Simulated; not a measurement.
# C₃H₁₀BNSi: single points with varied inputs

How do the results and run time of C₃H₁₀BNSi respond when the settings are drawn wide?

Program: an electronic-structure code, Gaussian basis. Level of theory: the settings change from run to run. These are calculated values, not measurements.

## (1) The molecule

The structure was relaxed beforehand with PBE0-D4 in a triple-zeta def2 set.

SMILES `BN([SiH3])CC=C`, 16 atoms, charge 0, spin multiplicity 1.

Atoms are counted from 1 here; the program's logs count them from 0.

Bond lengths: B1–N2 1.396 Å, B1–H7 1.198 Å, B1–H8 1.200 Å, N2–Si3 1.757 Å, N2–C4 1.466 Å, Si3–H9 1.487 Å, Si3–H10 1.485 Å, Si3–H11 1.480 Å, C4–C5 1.495 Å, C4–H12 1.094 Å, C4–H13 1.096 Å, C5–C6 1.325 Å, C5–H14 1.088 Å, C6–H15 1.084 Å, C6–H16 1.086 Å. Angles: N2–B1–H7 119.3°, N2–B1–H8 119.3°, H7–B1–H8 121.4°, B1–N2–Si3 121.6°, B1–N2–C4 121.6°, Si3–N2–C4 116.8°, N2–Si3–H9 108.1°, N2–Si3–H10 111.9°, N2–Si3–H11 108.3°, H9–Si3–H10 108.3°, H9–Si3–H11 110.6°, H10–Si3–H11 109.7°, N2–C4–C5 112.1°, N2–C4–H12 107.6°, N2–C4–H13 109.9°, C5–C4–H12 110.1°, C5–C4–H13 109.3°, H12–C4–H13 107.6° and more.

Geometry (Å):

```mol
C3H10BNSi
  3D, bonds by distance, orders not assigned

 16 15  0  0  0  0  0  0  0  0999 V2000
    0.0414   -1.3644   -1.8683 B   0  0
    0.1637   -0.3447   -0.9226 N   0  0
   -0.4168    1.2825   -1.2434 Si  0  0
    0.7429   -0.5897    0.4013 C   0  0
   -0.2490   -0.3740    1.4987 C   0  0
   -0.0961    0.5037    2.4792 C   0  0
   -0.4481   -1.1196   -2.9334 H   0  0
    0.4280   -2.4673   -1.5968 H   0  0
    0.5625    2.2438   -0.6696 H   0  0
   -1.7394    1.5332   -0.6158 H   0  0
   -0.5197    1.4575   -2.7096 H   0  0
    1.1040   -1.6222    0.4186 H   0  0
    1.6063    0.0665    0.5589 H   0  0
   -1.1481   -0.9850    1.4499 H   0  0
   -0.8413    0.6245    3.2567 H   0  0
    0.7870    1.1326    2.5404 H   0  0
  1  2  8  0
  2  3  8  0
  2  4  8  0
  4  5  8  0
  5  6  8  0
  1  7  8  0
  1  8  8  0
  3  9  8  0
  3 10  8  0
  3 11  8  0
  4 12  8  0
  4 13  8  0
  5 14  8  0
  6 15  8  0
  6 16  8  0
M  END
```

## (2) RPA/def2-SVP

Options: correlated electrons set to outside_noble_gas.

in.yaml reads:

```yaml
crystal:
  periodic: [false, false, false]
  atoms:
    - {symbol: B, position_ang: [0.041444, -1.364397, -1.868308]}
    - {symbol: N, position_ang: [0.163689, -0.344689, -0.922607]}
    - {symbol: Si, position_ang: [-0.416787, 1.282548, -1.243433]}
    - {symbol: C, position_ang: [0.742947, -0.589745, 0.401310]}
    - {symbol: C, position_ang: [-0.249047, -0.374043, 1.498696]}
    - {symbol: C, position_ang: [-0.096125, 0.503729, 2.479243]}
    - {symbol: H, position_ang: [-0.448096, -1.119592, -2.933417]}
    - {symbol: H, position_ang: [0.428039, -2.467269, -1.596755]}
    - {symbol: H, position_ang: [0.562521, 2.243813, -0.669608]}
    - {symbol: H, position_ang: [-1.739360, 1.533175, -0.615785]}
    - {symbol: H, position_ang: [-0.519705, 1.457530, -2.709607]}
    - {symbol: H, position_ang: [1.103966, -1.622229, 0.418603]}
    - {symbol: H, position_ang: [1.606264, 0.066484, 0.558874]}
    - {symbol: H, position_ang: [-1.148128, -0.984987, 1.449933]}
    - {symbol: H, position_ang: [-0.841292, 0.624528, 3.256735]}
    - {symbol: H, position_ang: [0.786969, 1.132645, 2.540426]}
basis:
  gaussian: {orbitals: def2-SVP}
hamiltonian: {xc: {name: PBE0}}
correlation: {method: rpa, electrons: outside_noble_gas}
```

The run is started by

```sh
$ dft run in.yaml --threads 4 --pin off --events-out ev --progress --plain --max-ram 11315MiB
```

The log of the run:

```text
Functional definition: PBE0
  name "PBE0"
  cite "Adamo & Barone, J. Chem. Phys. 110, 6158 (1999) doi:10.1063/1.478522"
  cite "Perdew, Burke & Ernzerhof, Phys. Rev. Lett. 77, 3865 (1996) doi:10.1103/PhysRevLett.77.3865"
  parent pbe
  parameter a = 0.25
  parameter kappa = 0.804
  parameter beta = 0.06672455060314922
  exchange = (1 - a)*pbe_x(kappa = kappa, mu = beta*pi^2/3) + a*exact_x
  correlation = pbe_c(beta = beta)
1402 factors; integrals over basis functions are off by at most 1.4e-3 eV
mean field evaluation 1: about -13295.0903 eV, gradient 5.0e1 eV
mean field evaluation 2: about -13295.4244 eV, gradient 5.0e1 eV
mean field evaluation 4: about -13301.2237 eV, gradient 1.3e1 eV
mean field evaluation 8: about -13301.6346 eV, gradient 3.7e-1 eV
mean field evaluation 16: about -13301.6350 eV, gradient 4.2e-5 eV
mean field -13301.63497186 eV, -488.8260690438 hartree, gradient 1.7e-6 eV, S^2 0.000000; 0 other end points of the search recorded, 0 dependent functions left out
10 core orbitals not correlated: weight in the atoms' cores, before any rotation towards them, 1.000 or more for the frozen orbitals, at most 0.000 for the correlated occupied ones
reference -13258.60464551 eV, -487.2447337173 hartree; 17, 17 occupied and 111, 111 virtual orbitals, 1402 factors
Total energy: -13290.83891058 eV, -488.4293211095 hartree
```

It took 1.2 s on 4 threads of AMD EPYC 9R45, shared host; peak memory 0.35 GiB.

## (3) LC-wPBE/aug-cc-pVTZ

Set apart from the defaults: charge +1, multiplicity 2, coordinates scaled by 1.25.

in.yaml reads:

```yaml
crystal:
  periodic: [false, false, false]
  atoms:
    - {symbol: B, position_ang: [0.051805, -1.705496, -2.335385]}
    - {symbol: N, position_ang: [0.204612, -0.430861, -1.153258]}
    - {symbol: Si, position_ang: [-0.520983, 1.603184, -1.554291]}
    - {symbol: C, position_ang: [0.928683, -0.737182, 0.501637]}
    - {symbol: C, position_ang: [-0.311309, -0.467554, 1.873369]}
    - {symbol: C, position_ang: [-0.120156, 0.629662, 3.099054]}
    - {symbol: H, position_ang: [-0.560120, -1.399490, -3.666771]}
    - {symbol: H, position_ang: [0.535048, -3.084086, -1.995943]}
    - {symbol: H, position_ang: [0.703151, 2.804766, -0.837011]}
    - {symbol: H, position_ang: [-2.174200, 1.916468, -0.769731]}
    - {symbol: H, position_ang: [-0.649632, 1.821912, -3.387009]}
    - {symbol: H, position_ang: [1.379957, -2.027787, 0.523254]}
    - {symbol: H, position_ang: [2.007831, 0.083105, 0.698593]}
    - {symbol: H, position_ang: [-1.435159, -1.231234, 1.812416]}
    - {symbol: H, position_ang: [-1.051614, 0.780660, 4.070918]}
    - {symbol: H, position_ang: [0.983711, 1.415806, 3.175532]}
basis:
  gaussian: {orbitals: aug-cc-pVTZ}
total_charge: 1
magnetization: {spin_polarized: true, initial_magnetization: 1}
hamiltonian: {xc: {name: LC-wPBE}}
output: {forces: true}
```

The command is unchanged.

The log of the run:

```text
Functional definition: LC-wPBE
  name "LC-wPBE"
  cite "Vydrov & Scuseria, J. Chem. Phys. 125, 234109 (2006) doi:10.1063/1.2409292"
  cite "Heyd & Scuseria, J. Chem. Phys. 120, 7274 (2004) doi:10.1063/1.1668634"
  cite "Ernzerhof & Perdew, J. Chem. Phys. 109, 3313 (1998) doi:10.1063/1.476928"
  cite "Perdew, Burke & Ernzerhof, Phys. Rev. Lett. 77, 3865 (1996) doi:10.1103/PhysRevLett.77.3865"
  parent pbe
  parameter omega = 0.4/bohr
  exchange = pbe_x_sr(omega) + exact_x_lr(omega)
  correlation = pbe_c
2005 factors; their error is unknown
1178 factors; integrals over basis functions are off by at most 4.0e-5 eV
mean field evaluation 1: about -13272.7004 eV, gradient 5.4e1 eV
mean field evaluation 2: about -13246.5336 eV, gradient 8.4e1 eV
mean field evaluation 4: about -13288.5318 eV, gradient 5.8e0 eV
mean field evaluation 8: about -13289.4884 eV, gradient 4.4e-1 eV
mean field evaluation 16: about -13289.4563 eV, gradient 3.7e-2 eV
mean field evaluation 32: about -13289.4565 eV, gradient 3.0e-5 eV
mean field -13289.84479856 eV, -488.3927881667 hartree, gradient 2.0e-5 eV, S^2 1.118236; 2 other end points of the search recorded, 0 dependent functions left out
the calculation of the forces begins
reference -13289.84479857 eV, -488.3927881673 hartree; 27, 26 occupied and 483, 484 virtual orbitals, 2005 factors
Total energy: -13289.84479857 eV, -488.3927881673 hartree
Atom 0 at     0.051805    -1.705496    -2.335385 Å, force     0.025294    -0.728995    -0.348777 eV/Å
Atom 1 at     0.204612    -0.430861    -1.153258 Å, force     0.302734    -0.350394     1.072907 eV/Å
Atom 2 at    -0.520983     1.603184    -1.554291 Å, force    -0.335040     1.502308    -0.178830 eV/Å
Atom 3 at     0.928683    -0.737182     0.501637 Å, force     0.942583    -0.526265     1.381603 eV/Å
Atom 4 at    -0.311309    -0.467554     1.873369 Å, force    -0.444205     1.728425     1.827017 eV/Å
Atom 5 at    -0.120156     0.629662     3.099054 Å, force     0.063227    -1.596560    -2.315090 eV/Å
Atom 6 at    -0.560120    -1.399490    -3.666771 Å, force     1.636413    -0.530536     3.725052 eV/Å
Atom 7 at     0.535048    -3.084086    -1.995943 Å, force    -1.250106     3.856443    -0.689437 eV/Å
Atom 8 at     0.703151     2.804766    -0.837011 Å, force    -2.148102    -2.558832    -1.292476 eV/Å
Atom 9 at    -2.174200     1.916468    -0.769731 Å, force     3.147306    -0.974895    -1.388410 eV/Å
Atom 10 at    -0.649632     1.821912    -3.387009 Å, force     0.360057    -0.736110     3.461053 eV/Å
Atom 11 at     1.379957    -2.027787     0.523254 Å, force    -1.830670     4.542541    -0.337569 eV/Å
Atom 12 at     2.007831     0.083105     0.698593 Å, force    -3.958855    -2.665806    -1.067389 eV/Å
Atom 13 at    -1.435159    -1.231234     1.812416 Å, force     4.149600     2.776559     0.196902 eV/Å
Atom 14 at    -1.051614     0.780660     4.070918 Å, force     3.333507    -0.788977    -3.667361 eV/Å
Atom 15 at     0.983711     1.415806     3.175532 Å, force    -3.993744    -2.948905    -0.379195 eV/Å
Dipole moment:     0.082079    -0.112789    -0.406553 e Å
```

Wall time 30 s (4 threads of AMD EPYC 9R45, shared host); peak memory 4.8 GiB.

Largest force 5.018 eV/Å, ⟨S²⟩ 1.118. The spin excess of 0.37 shows a contaminated determinant.

## (4) PBE/6-31++G**

Options: coordinates scaled by 0.92, D3(BJ) dispersion, high accuracy.

in.yaml reads:

```yaml
crystal:
  periodic: [false, false, false]
  atoms:
    - {symbol: B, position_ang: [0.038128, -1.255245, -1.718843]}
    - {symbol: N, position_ang: [0.150594, -0.317113, -0.848798]}
    - {symbol: Si, position_ang: [-0.383444, 1.179944, -1.143958]}
    - {symbol: C, position_ang: [0.683511, -0.542566, 0.369205]}
    - {symbol: C, position_ang: [-0.229123, -0.344120, 1.378800]}
    - {symbol: C, position_ang: [-0.088435, 0.463431, 2.280904]}
    - {symbol: H, position_ang: [-0.412248, -1.030025, -2.698744]}
    - {symbol: H, position_ang: [0.393796, -2.269887, -1.469014]}
    - {symbol: H, position_ang: [0.517519, 2.064308, -0.616040]}
    - {symbol: H, position_ang: [-1.600211, 1.410521, -0.566522]}
    - {symbol: H, position_ang: [-0.478129, 1.340927, -2.492839]}
    - {symbol: H, position_ang: [1.015649, -1.492451, 0.385115]}
    - {symbol: H, position_ang: [1.477763, 0.061165, 0.514164]}
    - {symbol: H, position_ang: [-1.056277, -0.906188, 1.333938]}
    - {symbol: H, position_ang: [-0.773988, 0.574566, 2.996196]}
    - {symbol: H, position_ang: [0.724011, 1.042033, 2.337192]}
basis:
  gaussian: {orbitals: "6-31++G**"}
hamiltonian: {xc: {name: PBE}, dispersion: d3bj}
accuracy: high
output: {forces: true}
```

Same command.

The log of the run:

```text
Functional definition: PBE
  name "PBE"
  cite "Perdew, Burke & Ernzerhof, Phys. Rev. Lett. 77, 3865 (1996) doi:10.1103/PhysRevLett.77.3865"
  parent pbe
  parameter kappa = 0.804
  parameter beta = 0.06672455060314922
  exchange = pbe_x(kappa = kappa, mu = beta*pi^2/3)
  correlation = pbe_c(beta = beta)
3881 factors; integrals over basis functions are off by at most 4.0e-9 eV
mean field evaluation 1: about -13279.8192 eV, gradient 9.5e1 eV
mean field evaluation 2: about -13197.5211 eV, gradient 2.0e2 eV
mean field evaluation 4: about -13300.4803 eV, gradient 2.7e1 eV
mean field evaluation 8: about -13302.1831 eV, gradient 3.1e-1 eV
mean field evaluation 16: about -13302.1781 eV, gradient 6.0e-5 eV
mean field -13302.17807426 eV, -488.8460276888 hartree, gradient 7.5e-8 eV, S^2 0.000000; 0 other end points of the search recorded, 0 dependent functions left out
the calculation of the forces begins
reference -13302.17808236 eV, -488.8460279866 hartree; 27, 27 occupied and 151, 151 virtual orbitals, 3881 factors
Total energy: -13302.60919641 eV, -488.8618711355 hartree
Atom 0 at     0.038128    -1.255245    -1.718843 Å, force    -0.475546    -3.035617    -3.117491 eV/Å
Atom 1 at     0.150594    -0.317113    -0.848798 Å, force     0.381906     0.769488     0.484699 eV/Å
Atom 2 at    -0.383444     1.179944    -1.143958 Å, force    -1.065011     2.583188    -0.721878 eV/Å
Atom 3 at     0.683511    -0.542566     0.369205 Å, force     1.180510    -0.461109     0.351705 eV/Å
Atom 4 at    -0.229123    -0.344120     1.378800 Å, force    -1.123502    -3.595478    -3.017488 eV/Å
Atom 5 at    -0.088435     0.463431     2.280904 Å, force     0.438899     3.859309     4.574020 eV/Å
Atom 6 at    -0.412248    -1.030025    -2.698744 Å, force    -1.263596     0.457238    -2.842686 eV/Å
Atom 7 at     0.393796    -2.269887    -1.469014 Å, force     0.963353    -2.906742     0.591340 eV/Å
Atom 8 at     0.517519     2.064308    -0.616040 Å, force     2.011368     2.073211     1.196996 eV/Å
Atom 9 at    -1.600211     1.410521    -0.566522 Å, force    -2.779794     0.601777     1.313282 eV/Å
Atom 10 at    -0.478129     1.340927    -2.492839 Å, force    -0.247460     0.496375    -3.099959 eV/Å
Atom 11 at     1.015649    -1.492451     0.385115 Å, force     1.584336    -3.954203     0.243353 eV/Å
Atom 12 at     1.477763     0.061165     0.514164 Å, force     3.456488     2.387912     0.693425 eV/Å
Atom 13 at    -1.056277    -0.906188     1.333938 Å, force    -3.614197    -2.488421    -0.245804 eV/Å
Atom 14 at    -0.773988     0.574566     2.996196 Å, force    -2.954748     0.615717     3.232159 eV/Å
Atom 15 at     0.724011     1.042033     2.337192 Å, force     3.506994     2.597355     0.364325 eV/Å
Dipole moment:     0.064165     0.124265     0.313591 e Å
```

Run time: 4.4 s. Hardware: 4 threads of AMD EPYC 9R45, shared host; peak memory 0.95 GiB.

Largest force 6.001 eV/Å, dipole 1.65 D.

## (5) B97M-V/def2-SVP

This run has charge +1, multiplicity 2, atoms shaken by 0.08 Å.

in.yaml reads:

```yaml
crystal:
  periodic: [false, false, false]
  atoms:
    - {symbol: B, position_ang: [0.008322, -1.344252, -1.897654]}
    - {symbol: N, position_ang: [0.124433, -0.324613, -0.909372]}
    - {symbol: Si, position_ang: [-0.401769, 1.228618, -1.317977]}
    - {symbol: C, position_ang: [0.936627, -0.482828, 0.404064]}
    - {symbol: C, position_ang: [-0.225196, -0.448653, 1.427460]}
    - {symbol: C, position_ang: [-0.226334, 0.591097, 2.612940]}
    - {symbol: H, position_ang: [-0.506914, -1.189476, -3.026209]}
    - {symbol: H, position_ang: [0.555094, -2.489256, -1.540483]}
    - {symbol: H, position_ang: [0.548231, 2.284639, -0.669892]}
    - {symbol: H, position_ang: [-1.673852, 1.464105, -0.634043]}
    - {symbol: H, position_ang: [-0.493247, 1.500778, -2.695329]}
    - {symbol: H, position_ang: [1.028482, -1.670809, 0.410607]}
    - {symbol: H, position_ang: [1.586052, 0.049272, 0.559107]}
    - {symbol: H, position_ang: [-1.083211, -1.047738, 1.464363]}
    - {symbol: H, position_ang: [-0.699625, 0.585484, 3.285530]}
    - {symbol: H, position_ang: [0.777332, 1.189838, 2.567568]}
basis:
  gaussian: {orbitals: def2-SVP}
total_charge: 1
magnetization: {spin_polarized: true, initial_magnetization: 1}
hamiltonian: {xc: {name: B97M-V}}
```

Same command.

The log of the run:

```text
Functional definition: B97M-V
  name "B97M-V"
  cite "Mardirossian & Head-Gordon, J. Chem. Phys. 142, 074111 (2015) doi:10.1063/1.4907719"
  cite "Becke, J. Chem. Phys. 107, 8554 (1997) doi:10.1063/1.475007"
  cite "Vydrov & Van Voorhis, J. Chem. Phys. 133, 244103 (2010) doi:10.1063/1.3521275"
  # Of w^i u^j: cxij and so on, Table III.
  parameter cx00 = 1.000
  parameter cx01 = 1.308
  parameter cx02 = 1.901
  parameter cx10 = 0.416
  parameter cx11 = 3.070
  parameter css00 = 1.000
  parameter css02 = -1.855
  parameter css10 = -5.668
  parameter css32 = -20.497
  parameter css42 = -20.364
  parameter cos00 = 1.000
  parameter cos01 = 1.573
  parameter cos03 = -6.298
  parameter cos10 = 2.535
  parameter cos32 = -6.427
  parameter b = 6.0
  parameter c = 0.01
  gx(w, u) = cx00 + cx01*u + cx02*u^2 + (cx10 + cx11*u)*w
  gss(w, u) = css00 + css02*u^2 + css10*w + (css32*w^3 + css42*w^4)*u^2
  gos(w, u) = cos00 + cos01*u + cos03*u^3 + cos10*w + cos32*w^3*u^2
  exchange = spin_sum(e_x_unif_s*gx(b97_w, b97_u_x))
  correlation = spin_sum(e_c_pw_mod_same_spin*gss(b97_w, b97_u_same))
      + integral(e_c_pw_mod_opposite_spin*gos(b97_w_opposite, b97_u_opposite)) + vv10(b, c)
1576 factors; their error is unknown
mean field evaluation 1: about -13277.8016 eV, gradient 5.1e1 eV
mean field evaluation 2: about -13215.3027 eV, gradient 1.1e2 eV
mean field evaluation 4: about -13291.8121 eV, gradient 1.8e1 eV
mean field evaluation 8: about -13294.0108 eV, gradient 2.0e0 eV
mean field evaluation 16: about -13293.9528 eV, gradient 3.0e-2 eV
mean field evaluation 32: about -13291.8744 eV, gradient 1.1e1 eV
mean field -13293.95276878 eV, -488.5437532878 hartree, gradient 2.5e-5 eV, S^2 0.757855; 5 other end points of the search recorded, 0 dependent functions left out
reference -13293.95283152 eV, -488.5437555933 hartree; 27, 26 occupied and 111, 112 virtual orbitals, 1576 factors
Total energy: -13293.95283152 eV, -488.5437555933 hartree
```

Wall time 6 s (4 threads of AMD EPYC 9R45, shared host); peak memory 0.49 GiB.

⟨S²⟩ 0.758.

## (6) revPBE0/cc-pVTZ-DK

Set apart from the defaults: D3(BJ) dispersion.

in.yaml reads:

```yaml
crystal:
  periodic: [false, false, false]
  atoms:
    - {symbol: B, position_ang: [0.041444, -1.364397, -1.868308]}
    - {symbol: N, position_ang: [0.163689, -0.344689, -0.922607]}
    - {symbol: Si, position_ang: [-0.416787, 1.282548, -1.243433]}
    - {symbol: C, position_ang: [0.742947, -0.589745, 0.401310]}
    - {symbol: C, position_ang: [-0.249047, -0.374043, 1.498696]}
    - {symbol: C, position_ang: [-0.096125, 0.503729, 2.479243]}
    - {symbol: H, position_ang: [-0.448096, -1.119592, -2.933417]}
    - {symbol: H, position_ang: [0.428039, -2.467269, -1.596755]}
    - {symbol: H, position_ang: [0.562521, 2.243813, -0.669608]}
    - {symbol: H, position_ang: [-1.739360, 1.533175, -0.615785]}
    - {symbol: H, position_ang: [-0.519705, 1.457530, -2.709607]}
    - {symbol: H, position_ang: [1.103966, -1.622229, 0.418603]}
    - {symbol: H, position_ang: [1.606264, 0.066484, 0.558874]}
    - {symbol: H, position_ang: [-1.148128, -0.984987, 1.449933]}
    - {symbol: H, position_ang: [-0.841292, 0.624528, 3.256735]}
    - {symbol: H, position_ang: [0.786969, 1.132645, 2.540426]}
basis:
  gaussian: {orbitals: cc-pVTZ-DK}
hamiltonian: {xc: {name: revPBE0}, dispersion: d3bj}
```

Launched as before.

The log of the run:

```text
Functional definition: revPBE0
  name "revPBE0"
  cite "Zhang & Yang, Phys. Rev. Lett. 80, 890 (1998) doi:10.1103/PhysRevLett.80.890"
  cite "Adamo & Barone, J. Chem. Phys. 110, 6158 (1999) doi:10.1063/1.478522"
  cite "Perdew, Burke & Ernzerhof, Phys. Rev. Lett. 77, 3865 (1996) doi:10.1103/PhysRevLett.77.3865"
  parameter a = 0.25
  parameter kappa = 1.245
  parameter beta = 0.06672455060314922
  exchange = (1 - a)*pbe_x(kappa = kappa, mu = beta*pi^2/3) + a*exact_x
  correlation = pbe_c(beta = beta)
1798 factors; their error is unknown
mean field evaluation 1: about -13327.3265 eV, gradient 6.0e1 eV
mean field evaluation 2: about -13320.6961 eV, gradient 7.9e1 eV
mean field evaluation 4: about -13335.2294 eV, gradient 4.4e0 eV
mean field evaluation 8: about -13335.2742 eV, gradient 1.6e-1 eV
mean field evaluation 16: about -13335.2905 eV, gradient 2.1e-4 eV
mean field -13335.29053642 eV, -490.0628882289 hartree, gradient 3.8e-5 eV, S^2 0.000000; 0 other end points of the search recorded, 0 dependent functions left out
reference -13335.29058268 eV, -490.0628899290 hartree; 27, 27 occupied and 297, 297 virtual orbitals, 1798 factors
Total energy: -13336.12538885 eV, -490.0935684898 hartree
Relativity: scalar
```

Run time: 1.8 s. Hardware: 4 threads of AMD EPYC 9R45, shared host; peak memory 0.83 GiB.

[end of part 1 of 2]
